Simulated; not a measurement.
# GeH4+ (doublet): correlated methods under varied settings at distance Ge1–H3 = 2.554 Å

Aim: run GeH4+ (doublet) at one geometry under a spread of methods and options, and see what each costs and gives.

Method: the settings change from run to run; program: unnamed code, Gaussian basis.

18 further runs of the same task are left out: 14 that didn't finish, 4 set aside as unsound or not needed.

**1. The system**

The geometry derives from a PBE0/def2-TZVP stationary point (not a proven minimum). One bond is set to the value named and the two fragments are kept rigid. No spin-orbit coupling is included. The filled d shell of Ge may be among the frozen orbitals whatever the setting's name suggests; the logs give the count.

5 atoms, charge 1, spin multiplicity 2.

Atoms are counted from 1 here; the program's logs count them from 0.

Bond lengths: Ge1–H2 1.565 Å, Ge1–H4 1.565 Å, Ge1–H5 1.565 Å. Angles: H2–Ge1–H4 97.5°, H2–Ge1–H5 137.7°, H4–Ge1–H5 97.5°.

**2. CASSCF(3,9)/cc-pVDZ**

The input, in.yaml:

```yaml
crystal:
  periodic: [false, false, false]
  atoms:
    - {symbol: Ge, position_ang: [0.004732, 0.008549, -0.008570]}
    - {symbol: H, position_ang: [0.566035, 1.042475, 1.024021]}
    - {symbol: H, position_ang: [-0.925050, -1.671481, 1.675450]}
    - {symbol: H, position_ang: [-0.554492, 1.039367, -1.045388]}
    - {symbol: H, position_ang: [0.572515, -1.026503, -1.036478]}
basis:
  gaussian: {orbitals: cc-pVDZ, fitting: {mean_field: def2-universal-jkfit}}
total_charge: 1
magnetization: {spin_polarized: false, initial_magnetization: 1}
correlation: {active_space: {window: {electrons: 3, orbitals: 9}}}
scf: {lower_state_search: off}
```

Command:

```console
$ dft run in.yaml --threads 1 --pin off --events-out ev --progress --plain --max-ram 2393MiB
```

What it wrote:

```text
Functional definition: HF
  name "HF"
  cite "Fock, Z. Phys. 61, 126 (1930) doi:10.1007/BF01340294"
  parent pbe
  exchange = exact_x
  correlation = 0
these checks for a lower state are left out or cut short: stability, starts, cluster_reference, orbital_swaps, neighbouring_geometries, increment
338 factors; integrals over basis functions are off by at most 6.0e-1 eV
mean field evaluation 1: about -56521.9064 eV, gradient 1.0e1 eV
mean field evaluation 2: about -56523.4391 eV, gradient 4.7e0 eV
mean field evaluation 4: about -56523.9667 eV, gradient 6.9e-1 eV
mean field evaluation 8: about -56523.9720 eV, gradient 2.5e-6 eV
mean field -56523.97198799 eV, -2077.2176572345 hartree, gradient 2.5e-6 eV, S^2 0.750000; 0 other end points of the search recorded, 0 dependent functions left out
reference -56523.97198799 eV, -2077.2176572345 hartree; 18, 17 occupied and 29, 30 virtual orbitals, 338 factors
state -56524.79680605 eV, -2077.2479687391 hartree
Total energy: -56524.79680605 eV, -2077.2479687391 hartree
Checks for a lower state left out: stability, starts, cluster_reference, orbital_swaps, neighbouring_geometries, increment
```

Run time: 1.7 s. Hardware: 1 thread of Arm Neoverse V2, shared host.

From the report: 324 determinants; active occupations 1.96, 1.00, 0.03, 0.01, 0.00, 0.00, 0.00, 0.00, 0.00.

**3. HF/6-31G**

in.yaml: that of step 2 with these lines changed.

```diff
@@ -9,6 +9,6 @@
 basis:
-  gaussian: {orbitals: cc-pVDZ, fitting: {mean_field: def2-universal-jkfit}}
+  gaussian: {orbitals: 6-31G}
 total_charge: 1
 magnetization: {spin_polarized: false, initial_magnetization: 1}
-correlation: {active_space: {window: {electrons: 3, orbitals: 9}}}
-scf: {lower_state_search: off}
+hamiltonian: {xc: hf}
+output: {orbitals: {seedname: orbitals}}
```

Launched as before.

What it wrote:

```text
Functional definition: HF
  name "HF"
  cite "Fock, Z. Phys. 61, 126 (1930) doi:10.1007/BF01340294"
  parent pbe
  exchange = exact_x
  correlation = 0
378 factors; integrals over basis functions are off by at most 3.9e-4 eV
mean field evaluation 1: about -56513.2682 eV, gradient 9.1e0 eV
mean field evaluation 2: about -56513.2695 eV, gradient 9.1e0 eV
mean field evaluation 4: about -56515.0826 eV, gradient 2.3e0 eV
mean field evaluation 8: about -56515.1585 eV, gradient 2.7e-3 eV
mean field -56515.15848063 eV, -2076.8937668129 hartree, gradient 6.1e-6 eV, S^2 0.750000; 0 other end points of the search recorded, 0 dependent functions left out
reference -56515.15848063 eV, -2076.8937668129 hartree; 18, 17 occupied and 19, 20 virtual orbitals, 378 factors
Total energy: -56515.15848063 eV, -2076.8937668129 hartree
```

Run time: 0.3 s. Hardware: 1 thread of Arm Neoverse V2, shared host.

**4. BCCD on UHF/6-31G**

in.yaml: that of step 3 with these lines changed.

```diff
@@ -11,4 +11,3 @@
 total_charge: 1
-magnetization: {spin_polarized: false, initial_magnetization: 1}
-hamiltonian: {xc: hf}
-output: {orbitals: {seedname: orbitals}}
+magnetization: {spin_polarized: true, initial_magnetization: 1}
+correlation: {method: bccd, electrons: outside_noble_gas}
```

Same command.

What it wrote, shortened:

```text
Functional definition: HF
  name "HF"
  cite "Fock, Z. Phys. 61, 126 (1930) doi:10.1007/BF01340294"
  parent pbe
[...]
378 factors; integrals over basis functions are off by at most 3.9e-4 eV
[...]
mean field -56515.16857687 eV, -2076.8941378430 hartree, gradient 6.2e-6 eV, S^2 0.757020; 2 other end points of the search recorded, 0 dependent functions left out
determinant -56515.16857687 eV, -2076.8941378430 hartree, with singles and doubles -56517.17513160 eV, -2076.9678773692 hartree
determinant -56512.60956521 eV, -2076.8000958990 hartree, with singles and doubles -56514.33858921 eV, -2076.8636363591 hartree
14 core orbitals not correlated: weight in the atoms' cores, before any rotation towards them, 0.998 or more for the frozen orbitals, at most 0.001 for the correlated occupied ones
reference -56515.16857687 eV, -2076.8941378430 hartree; 4, 3 occupied and 19, 20 virtual orbitals, 378 factors
second order -1.40832396 eV of doubles, -0.00000000 eV of singles
cycle   1  -2.00647385 eV  change   -8.7e-2 eV  update   1.3e-2
[...]
cycle  11  -2.01479918 eV  change    2.7e-6 eV  update   6.1e-6
Total energy: -56517.18337606 eV, -2076.9681803472 hartree
```

It took 0.84 s on 1 thread of Arm Neoverse V2, shared host.

From the report: ⟨S²⟩ of the determinant 0.757 (pure doublet: 0.75); correlation -2.0148 eV; largest double amplitude 0.05.

**5. MP2 on UHF/6-31G**

in.yaml: that of step 4 with these lines changed.

```diff
@@ -12,2 +12,3 @@
 magnetization: {spin_polarized: true, initial_magnetization: 1}
-correlation: {method: bccd, electrons: outside_noble_gas}
+correlation: {method: mp2, electrons: outside_noble_gas}
+accuracy: high
```

Launched as before.

What it wrote:

```text
Functional definition: HF
  name "HF"
  cite "Fock, Z. Phys. 61, 126 (1930) doi:10.1007/BF01340294"
  parent pbe
  exchange = exact_x
  correlation = 0
663 factors; integrals over basis functions are off by at most 3.6e-9 eV
mean field evaluation 1: about -56513.3264 eV, gradient 7.6e0 eV
mean field evaluation 2: about -56513.3647 eV, gradient 7.6e0 eV
mean field evaluation 4: about -56515.0407 eV, gradient 2.1e0 eV
mean field evaluation 8: about -56515.1671 eV, gradient 1.7e-1 eV
mean field evaluation 16: about -56515.1689 eV, gradient 2.8e-8 eV
mean field -56515.16893841 eV, -2076.8941511293 hartree, gradient 2.8e-8 eV, S^2 0.757017; 1 other end points of the search recorded, 0 dependent functions left out
14 core orbitals not correlated: weight in the atoms' cores, before any rotation towards them, 0.998 or more for the frozen orbitals, at most 0.001 for the correlated occupied ones
reference -56515.16893841 eV, -2076.8941511293 hartree; 4, 3 occupied and 19, 20 virtual orbitals, 663 factors
second order -1.40839570 eV of doubles, -0.00000000 eV of singles
Total energy: -56516.57733411 eV, -2076.9459087165 hartree
```

It took 0.48 s on 1 thread of Arm Neoverse V2, shared host.

From the report: ⟨S²⟩ of the determinant 0.757 (pure doublet: 0.75).

**6. BCCD(T) on ROHF/6-31G**

in.yaml: that of step 5 with these lines changed.

```diff
@@ -11,4 +11,4 @@
 total_charge: 1
-magnetization: {spin_polarized: true, initial_magnetization: 1}
-correlation: {method: mp2, electrons: outside_noble_gas}
-accuracy: high
+magnetization: {spin_polarized: false, initial_magnetization: 1}
+correlation: {method: bccd_t, electrons: outside_noble_gas, diis_vectors: 1}
+output: {forces: true}
```

The command is unchanged.

What it wrote, shortened:

```text
Functional definition: HF
  name "HF"
  cite "Fock, Z. Phys. 61, 126 (1930) doi:10.1007/BF01340294"
  parent pbe
[...]
378 factors; integrals over basis functions are off by at most 3.9e-4 eV
[...]
mean field -56515.15848063 eV, -2076.8937668129 hartree, gradient 1.6e-6 eV, S^2 0.750000; 1 other end points of the search recorded, 0 dependent functions left out
14 core orbitals not correlated: weight in the atoms' cores, before any rotation towards them, 0.998 or more for the frozen orbitals, at most 0.001 for the correlated occupied ones
reference -56515.15848063 eV, -2076.8937668129 hartree; 4, 3 occupied and 19, 20 virtual orbitals, 378 factors
second order -1.41165976 eV of doubles, -0.00263781 eV of singles
cycle   1  -1.80319041 eV  change   -3.9e-1 eV  update   5.7e-2
[...]
cycle  25  -2.02483943 eV  change   -1.6e-6 eV  update   3.3e-6
perturbative correction -0.02753548 eV, -0.0010119101 hartree
[...]
Total energy: -56517.21085554 eV, -2076.9691901997 hartree
Atom 0 at     0.004732     0.008549    -0.008570 Å, force     1.018341     1.745372    -1.749352 eV/Å
Atom 1 at     0.566035     1.042475     1.024021 Å, force    -0.043065    -0.948079     0.748155 eV/Å
Atom 2 at    -0.925050    -1.671481     1.675450 Å, force     0.006901     0.143162    -0.143730 eV/Å
Atom 3 at    -0.554492     1.039367    -1.045388 Å, force    -0.938473    -0.196062     0.193918 eV/Å
Atom 4 at     0.572515    -1.026503    -1.036478 Å, force    -0.043703    -0.744392     0.951008 eV/Å
Dipole moment:    -0.064937    -0.179520     0.180054 e Å
```

It took 1.4 s on 1 thread of Arm Neoverse V2, shared host.

From the report: correlation -2.0524 eV; largest double amplitude 0.05.

**7. CASSCF(13,8)/6-31G**

in.yaml: that of step 6 with these lines changed.

```diff
@@ -12,3 +12,3 @@
 magnetization: {spin_polarized: false, initial_magnetization: 1}
-correlation: {method: bccd_t, electrons: outside_noble_gas, diis_vectors: 1}
-output: {forces: true}
+hamiltonian: {pseudopotentials: {relativity: scalar}}
+correlation: {active_space: {window: {electrons: 13, orbitals: 8}}}
```

The command is unchanged.

What it wrote:

```text
Functional definition: HF
  name "HF"
  cite "Fock, Z. Phys. 61, 126 (1930) doi:10.1007/BF01340294"
  parent pbe
  exchange = exact_x
  correlation = 0
381 factors; integrals over basis functions are off by at most 3.8e-4 eV
mean field evaluation 1: about -56985.8988 eV, gradient 1.0e1 eV
mean field evaluation 2: about -56985.9218 eV, gradient 1.0e1 eV
mean field evaluation 4: about -56987.7404 eV, gradient 2.5e0 eV
mean field evaluation 8: about -56987.8368 eV, gradient 2.5e-1 eV
mean field evaluation 16: about -56986.9500 eV, gradient 7.4e0 eV
mean field -56987.83812657 eV, -2094.2644234075 hartree, gradient 2.9e-6 eV, S^2 0.750000; 1 other end points of the search recorded, 0 dependent functions left out
reference -56987.83812657 eV, -2094.2644234075 hartree; 18, 17 occupied and 19, 20 virtual orbitals, 381 factors
state -56988.38292837 eV, -2094.2844445044 hartree
Total energy: -56988.38292837 eV, -2094.2844445044 hartree
Relativity: scalar
```

Run time: 3.1 s. Hardware: 1 thread of Arm Neoverse V2, shared host.

From the report: 224 determinants; active occupations 2.00, 2.00, 2.00, 2.00, 2.00, 1.96, 1.00, 0.04.

**8. The runs in one table**

Where basis and cores are those of an earlier FCI/6-31G run (-56517.2247 eV), and the state is the same kind, the miss against it is given.

| level | correlated | functions | energy (eV) | from FCI (meV) | time |
| --- | --- | --- | --- | --- | --- |
| CASSCF(3,9)/cc-pVDZ |  | 47 | -56524.7968 |  | 1.7 s |
| HF/6-31G |  | 37 | -56515.1585 | 2066.2 | 0.3 s |
| BCCD on UHF/6-31G | outside noble gas | 37 | -56517.1834 | 41.3 | 0.84 s |
| MP2 on UHF/6-31G | outside noble gas | 37 | -56516.5773 | 647.4 | 0.48 s |
| BCCD(T) on ROHF/6-31G | outside noble gas | 37 | -56517.2109 | 13.8 | 1.4 s |
| CASSCF(13,8)/6-31G (relativity set) |  | 37 | -56988.3829 |  | 3.1 s |

**9. Outcome**

| quantity | value |
| --- | --- |
| runs | 6 |
| quickest | HF/6-31G, 0.3 s |
| slowest | CASSCF(13,8)/6-31G (relativity set), 3.1 s |

What this shows: Total energies in different bases, with other cores or another treatment of relativity can't be set against each other. CASSCF(13,8)/6-31G (relativity set) took 10 times as long as HF/6-31G; the jobs differ in more than the method. Among the correlated runs with a miss given, it spans +14 to +647 meV. Hartree-Fock, CASSCF and CASCI lack dynamic correlation by design.
